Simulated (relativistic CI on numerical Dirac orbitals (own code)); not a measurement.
# Lr XXXIII (Lr³²⁺): levels and lines, part 2 of 2

The task is the spectrum of Lr³²⁺: levels, purity of their labels, lifetimes and lines; further runs change one setting each.

Calculated with an in-house relativistic CI code, version 4; Dirac-Coulomb-Breit CI, KLI orbitals optimised for each configuration. Earlier steps stand in the parts before.

## (3) Correlation estimate p86

Settings, as recorded:

```ini
atom Lr  Z=103  charge=32  electrons=71
nucleus A=266  rms_radius_fm=5.9465
hamiltonian dirac-coulomb  breit=on  qed=on  c_scale=1
orbitals kli  potential=per-configuration
slater_scale 1
correlation p86
mixing on
configurations
  [Xe] 4f14 5d3
  [Xe] 4f14 5d2 5f
  [Kr] 4d10 4f14 5s2 5p5 5d4
  [Xe] 4f14 5d2 5g
  [Xe] 4f14 5d2 6s
  [Kr] 4d10 4f14 5s 5p6 5d4
  [Xe] 4f14 5d 5f 6s
  [Xe] 4f14 5d2 6p
  [Kr] 4d10 4f14 5s 5p6 5d3 5f
  [Xe] 4f14 5d 6s 6p
  [Xe] 4f14 5d 5f2
  [Xe] 4f14 5f3
  [Xe] 4f14 5f2 5g
  [Xe] 4f14 5f2 6s
  [Xe] 4f14 5f2 6p
  [Xe] 4f14 5d 5g2
  [Xe] 4f14 5f 5g2
  [Xe] 4f14 5g3
  [Xe] 4f14 5g2 6s
  [Xe] 4f14 5g2 6p
  [Xe] 4f14 5d 6s2
  [Xe] 4f14 5f 6s2
  [Xe] 4f14 5g 6s2
  [Xe] 4f14 6s2 6p
  [Kr] 4d10 4f14 5p6 5d5
  [Kr] 4d10 4f14 5p5 5d6
  [Xe] 4f14 5d 5f 6p
  [Xe] 4f14 5f 5g 6p
  [Xe] 4f14 5f 6s 6p
  [Xe] 4f14 5f 6p2
end
```

Result record:

```text
{
  "status": "converged",
  "levels [i, E_cm, J2, conf, term, w_term, w_jj]": [
    [0, 0, 3, "5s2 5p6 5d3", "4F", 0.4257, 0.988],
    [1, 169511.01, 5, "5s2 5p6 5d3", "4F", 0.8069, 0.9918],
    [2, 181777.29, 3, "5s2 5p6 5d3", "4P", 0.3824, 0.9905],
    [3, 194158.04, 1, "5s2 5p6 5d3", "4P", 0.57, 0.9961],
    [4, 195115.79, 7, "5s2 5p6 5d3", "2G", 0.4956, 0.9788],
    [5, 196398.93, 9, "5s2 5p6 5d3", "2H", 0.4714, 0.9935],
    [6, 247363.73, 5, "5s2 5p6 5d3", "2D", 0.4611, 0.9699],
    [7, 359757.62, 7, "5s2 5p6 5d3", "4F", 0.6818, 0.9885],
    [8, 372705.87, 9, "5s2 5p6 5d3", "4F", 0.497, 0.9844],
    [9, 379327.19, 3, "5s2 5p6 5d3", "4P", 0.4021, 0.9946],
    [10, 386188.01, 1, "5s2 5p6 5d3", "2P", 0.5697, 0.9959],
    [11, 388994.04, 5, "5s2 5p6 5d3", "4P", 0.4333, 0.9704],
    "... 188 more rows left out ..."
  ],
  "n_levels_all": 2447,
  "total_energy [Ha]": -37170.617119,
  "configurations [conf, odd, states, E_av_cm, breit_Ha, qed_Ha, corr_Ha]": [
    ["5s2 5p6 5d3", 0, 120, 360093, 57.13, 41.21, -5.655],
    ["5s2 5p6 5d2 5f", 1, 630, 1.86568e+06, 57.11, 41.21, -5.648],
    ["5s2 5p5 5d4", 1, 1260, 1.99021e+06, 57.09, 41.2, -5.65],
    ["5s2 5p6 5d2 5g", 0, 810, 3.23692e+06, 57.11, 41.21, -5.582],
    ["5s2 5p6 5d2 6s", 0, 90, 2.12624e+06, 57.14, 41.23, -5.611],
    ["5s 5p6 5d4", 0, 420, 3.53367e+06, 57.1, 41.16, -5.65],
    ["5s2 5p6 5d 5f 6s", 1, 280, 3.64156e+06, 57.12, 41.23, -5.606],
    ["5s2 5p6 5d2 6p", 1, 270, 2.7937e+06, 57.14, 41.21, -5.602],
    ["5s 5p6 5d3 5f", 1, 3360, 5.03018e+06, 57.07, 41.15, -5.643],
    ["5s2 5p6 5d 6s 6p", 1, 120, 4.56819e+06, 57.14, 41.24, -5.578],
    ["5s2 5p6 5d 5f2", 0, 910, 3.3837e+06, 57.09, 41.21, -5.64],
    ["5s2 5p6 5f3", 1, 364, 4.91416e+06, 57.07, 41.21, -5.634],
    ["5s2 5p6 5f2 5g", 0, 1638, 6.26795e+06, 57.06, 41.21, -5.567],
    ["5s2 5p6 5f2 6s", 0, 182, 5.16932e+06, 57.09, 41.23, -5.601],
    "... 16 more rows left out ..."
  ],
  "ionisation_energy [eV]": 1022.65
}
```

Wall time 2.2 s (1 thread of Intel Xeon 6975P-C (Granite Rapids), shared host).

How the levels moved (cm⁻¹, from the main run's lowest level):

```tsv
level	main run	shift
5d3 4F5/2	169513	-2.2
5d3 [5d3/2^2 5d5/2] J=3/2	181777	+0.5
5d3 [5d3/2^2 5d5/2] J=1/2	194156	+2.5
5d3 [5d3/2^2 5d5/2] J=7/2	195115	+1.0
5d3 [5d3/2^2 5d5/2] J=9/2	196398	+1.1
5d3 [5d3/2^2 5d5/2] J=5/2 (ii)	247358	+5.2
5d3 [5d3/2 5d5/2^2] J=7/2	359759	-1.4
5d3 [5d3/2 5d5/2^2] J=9/2	372706	-0.3
5d3 [5d3/2 5d5/2^2] J=3/2	379326	+1.3
5d3 [5d3/2 5d5/2^2] J=1/2	386184	+4.1
5d3 [5d3/2 5d5/2^2] J=5/2	388992	+2.5
5d3 2H11/2	396404	+2.7
```

## (4) Without QED terms

Changes to the settings of step 3:

```diff
@@ -2,6 +2,6 @@
 nucleus A=266  rms_radius_fm=5.9465
-hamiltonian dirac-coulomb  breit=on  qed=on  c_scale=1
+hamiltonian dirac-coulomb  breit=on  qed=off  c_scale=1
 orbitals kli  potential=per-configuration
 slater_scale 1
-correlation p86
+correlation none
 mixing on
```

Result record:

```text
{
  "status": "converged",
  "levels [i, E_cm, J2, conf, term, w_term, w_jj]": [
    [0, 0, 3, "5s2 5p6 5d3", "4F", 0.4259, 0.9879],
    [1, 169133.72, 5, "5s2 5p6 5d3", "4F", 0.807, 0.9918],
    [2, 181402.58, 3, "5s2 5p6 5d3", "4P", 0.3824, 0.9905],
    [3, 193780.49, 1, "5s2 5p6 5d3", "4P", 0.57, 0.9961],
    [4, 194731.51, 7, "5s2 5p6 5d3", "2G", 0.4955, 0.9788],
    [5, 196018.63, 9, "5s2 5p6 5d3", "2H", 0.4713, 0.9935],
    [6, 246972.39, 5, "5s2 5p6 5d3", "2D", 0.4608, 0.9697],
    [7, 359004.71, 7, "5s2 5p6 5d3", "4F", 0.6816, 0.9885],
    [8, 371945.76, 9, "5s2 5p6 5d3", "4F", 0.4971, 0.9844],
    [9, 378572.32, 3, "5s2 5p6 5d3", "4P", 0.4021, 0.9946],
    [10, 385428.39, 1, "5s2 5p6 5d3", "2P", 0.5698, 0.9959],
    [11, 388247.25, 5, "5s2 5p6 5d3", "4P", 0.433, 0.9702],
    "... 188 more rows left out ..."
  ],
  "n_levels_all": 2447,
  "total_energy [Ha]": -37206.16717,
  "configurations [conf, odd, states, E_av_cm, breit_Ha, qed_Ha, corr_Ha]": [
    ["5s2 5p6 5d3", 0, 120, 359416, 57.13, 41.21, "-"],
    ["5s2 5p6 5d2 5f", 1, 630, 1.86346e+06, 57.11, 41.21, "-"],
    ["5s2 5p5 5d4", 1, 1260, 1.99057e+06, 57.09, 41.2, "-"],
    ["5s2 5p6 5d2 5g", 0, 810, 3.22002e+06, 57.11, 41.21, "-"],
    ["5s2 5p6 5d2 6s", 0, 90, 2.11062e+06, 57.14, 41.23, "-"],
    ["5s 5p6 5d4", 0, 420, 3.54353e+06, 57.1, 41.16, "-"],
    ["5s2 5p6 5d 5f 6s", 1, 280, 3.62494e+06, 57.12, 41.23, "-"],
    ["5s2 5p6 5d2 6p", 1, 270, 2.78011e+06, 57.14, 41.21, "-"],
    ["5s 5p6 5d3 5f", 1, 3360, 5.03864e+06, 57.07, 41.15, "-"],
    ["5s2 5p6 5d 6s 6p", 1, 120, 4.54393e+06, 57.14, 41.24, "-"],
    ["5s2 5p6 5d 5f2", 0, 910, 3.38001e+06, 57.09, 41.21, "-"],
    ["5s2 5p6 5f3", 1, 364, 4.90908e+06, 57.07, 41.21, "-"],
    ["5s2 5p6 5f2 5g", 0, 1638, 6.24797e+06, 57.06, 41.21, "-"],
    ["5s2 5p6 5f2 6s", 0, 182, 5.15178e+06, 57.09, 41.23, "-"],
    "... 16 more rows left out ..."
  ],
  "ionisation_energy [eV]": 1020.66
}
```

Run time: 2 s. Hardware: 1 thread of Intel Xeon 6975P-C (Granite Rapids), shared host.

Shifts of the excitation energies against the main run, counted from its lowest level (cm⁻¹):

```tsv
level	main run	shift
5d3 4F5/2	169513	-379.5
5d3 [5d3/2^2 5d5/2] J=3/2	181777	-374.2
5d3 [5d3/2^2 5d5/2] J=1/2	194156	-375.1
5d3 [5d3/2^2 5d5/2] J=7/2	195115	-383.3
5d3 [5d3/2^2 5d5/2] J=9/2	196398	-379.2
5d3 [5d3/2^2 5d5/2] J=5/2 (ii)	247358	-386.1
5d3 [5d3/2 5d5/2^2] J=7/2	359759	-754.3
5d3 [5d3/2 5d5/2^2] J=9/2	372706	-760.4
5d3 [5d3/2 5d5/2^2] J=3/2	379326	-753.6
5d3 [5d3/2 5d5/2^2] J=1/2	386184	-755.5
5d3 [5d3/2 5d5/2^2] J=5/2	388992	-744.3
5d3 2H11/2	396404	-759.6
```

## (5) One common potential

Changes to the settings of step 4:

```diff
@@ -2,4 +2,4 @@
 nucleus A=266  rms_radius_fm=5.9465
-hamiltonian dirac-coulomb  breit=on  qed=off  c_scale=1
-orbitals kli  potential=per-configuration
+hamiltonian dirac-coulomb  breit=on  qed=on  c_scale=1
+orbitals kli  potential=mean
 slater_scale 1
```

Result record:

```text
{
  "status": "converged",
  "levels [i, E_cm, J2, conf, term, w_term, w_jj]": [
    [0, 0, 3, "5s2 5p6 5d3", "4F", 0.4257, 0.988],
    [1, 169471.84, 5, "5s2 5p6 5d3", "4F", 0.8069, 0.9918],
    [2, 181736.17, 3, "5s2 5p6 5d3", "4P", 0.3824, 0.9905],
    [3, 194114.81, 1, "5s2 5p6 5d3", "4P", 0.57, 0.9961],
    [4, 195075.68, 7, "5s2 5p6 5d3", "2G", 0.4955, 0.9788],
    [5, 196360.57, 9, "5s2 5p6 5d3", "2H", 0.4714, 0.9935],
    [6, 247321.77, 5, "5s2 5p6 5d3", "2D", 0.461, 0.9698],
    [7, 359678.31, 7, "5s2 5p6 5d3", "4F", 0.6818, 0.9885],
    [8, 372626.28, 9, "5s2 5p6 5d3", "4F", 0.497, 0.9844],
    [9, 379245.78, 3, "5s2 5p6 5d3", "4P", 0.4021, 0.9946],
    [10, 386102.97, 1, "5s2 5p6 5d3", "2P", 0.5697, 0.9959],
    [11, 388913.67, 5, "5s2 5p6 5d3", "4P", 0.4332, 0.9704],
    "... 188 more rows left out ..."
  ],
  "n_levels_all": 2447,
  "total_energy [Ha]": -37164.957885,
  "configurations [conf, odd, states, E_av_cm, breit_Ha, qed_Ha, corr_Ha]": [
    ["5s2 5p6 5d3", 0, 120, 360036, 57.14, 41.21, "-"],
    ["5s2 5p6 5d2 5f", 1, 630, 1.86274e+06, 57.11, 41.21, "-"],
    ["5s2 5p5 5d4", 1, 1260, 1.98786e+06, 57.09, 41.2, "-"],
    ["5s2 5p6 5d2 5g", 0, 810, 3.21805e+06, 57.09, 41.21, "-"],
    ["5s2 5p6 5d2 6s", 0, 90, 2.11451e+06, 57.13, 41.23, "-"],
    ["5s 5p6 5d4", 0, 420, 3.5308e+06, 57.09, 41.15, "-"],
    ["5s2 5p6 5d 5f 6s", 1, 280, 3.62783e+06, 57.1, 41.23, "-"],
    ["5s2 5p6 5d2 6p", 1, 270, 2.78024e+06, 57.13, 41.21, "-"],
    ["5s 5p6 5d3 5f", 1, 3360, 5.0248e+06, 57.06, 41.15, "-"],
    ["5s2 5p6 5d 6s 6p", 1, 120, 4.54968e+06, 57.12, 41.23, "-"],
    ["5s2 5p6 5d 5f2", 0, 910, 3.37805e+06, 57.08, 41.21, "-"],
    ["5s2 5p6 5f3", 1, 364, 4.90595e+06, 57.06, 41.2, "-"],
    ["5s2 5p6 5f2 5g", 0, 1638, 6.24387e+06, 57.04, 41.2, "-"],
    ["5s2 5p6 5f2 6s", 0, 182, 5.15375e+06, 57.07, 41.23, "-"],
    "... 16 more rows left out ..."
  ]
}
```

Run time: 0.92 s. Hardware: 1 thread of Intel Xeon 6975P-C (Granite Rapids), shared host.

How the levels moved (cm⁻¹, from the main run's lowest level):

```tsv
level	main run	shift
5d3 4F5/2	169513	-41.4
5d3 [5d3/2^2 5d5/2] J=3/2	181777	-40.6
5d3 [5d3/2^2 5d5/2] J=1/2	194156	-40.7
5d3 [5d3/2^2 5d5/2] J=7/2	195115	-39.1
5d3 [5d3/2^2 5d5/2] J=9/2	196398	-37.3
5d3 [5d3/2^2 5d5/2] J=5/2 (ii)	247358	-36.7
5d3 [5d3/2 5d5/2^2] J=7/2	359759	-80.7
5d3 [5d3/2 5d5/2^2] J=9/2	372706	-79.9
5d3 [5d3/2 5d5/2^2] J=3/2	379326	-80.1
5d3 [5d3/2 5d5/2^2] J=1/2	386184	-80.9
5d3 [5d3/2 5d5/2^2] J=5/2	388992	-77.9
5d3 2H11/2	396404	-76.5
```

## (6) The runs side by side

What follows sums up all 2 parts.

| run | time | mean size of shift, levels followed (cm⁻¹) | lowest level | ionisation energy (eV) |
| --- | --- | --- | --- | --- |
| main run | 2.2 s | 0 | 5d3 [5d3/2^3] J=3/2 | 1020.7 |
| correlation estimate p86 | 2.2 s | 2.1 | 5d3 [5d3/2^3] J=3/2 | 1022.6 |
| without QED terms | 2 s | 567 | 5d3 [5d3/2^3] J=3/2 | 1020.7 |
| one common potential | 0.92 s | 59.3 | 5d3 [5d3/2^3] J=3/2 | - |

The tabulated theoretical ionisation energy (NIST) is 1020 eV.

## (7) Results

| quantity | value |
| --- | --- |
| lowest level | 5d3 [5d3/2^3] J=3/2 |
| first excitation | 5d3 4F5/2, 169513 cm⁻¹ |
| lowest level of the other parity | 5p5 5d4 [5p3/2^3 5d3/2^4] J=3/2°, 135.11 eV |
| levels in the model | 2447 |
| fastest E1 line (by rate) to the lowest level among the lowest 200 of 2447 levels | 5.754 nm, from 5d2 5f [5d3/2^2 5f5/2] J=5/2° |
| ionisation energy | 1020.7 eV |
| ionisation energy, tabulated theoretical (NIST) | 1020 eV |

In words: 5d3 [5d3/2^3] J=3/2 comes out lowest; its LS label holds 43 % and its jj label 99 %; over the low levels the means are 56 and 99 %, so jj coupling describes them better. The ionisation energy agrees with the tabulated theoretical value within its uncertainty of 4 eV. Of the changes tried, the run «without QED terms» moves the low levels most, by 567 cm⁻¹ on average. Lifetimes count radiative decay inside the model alone.
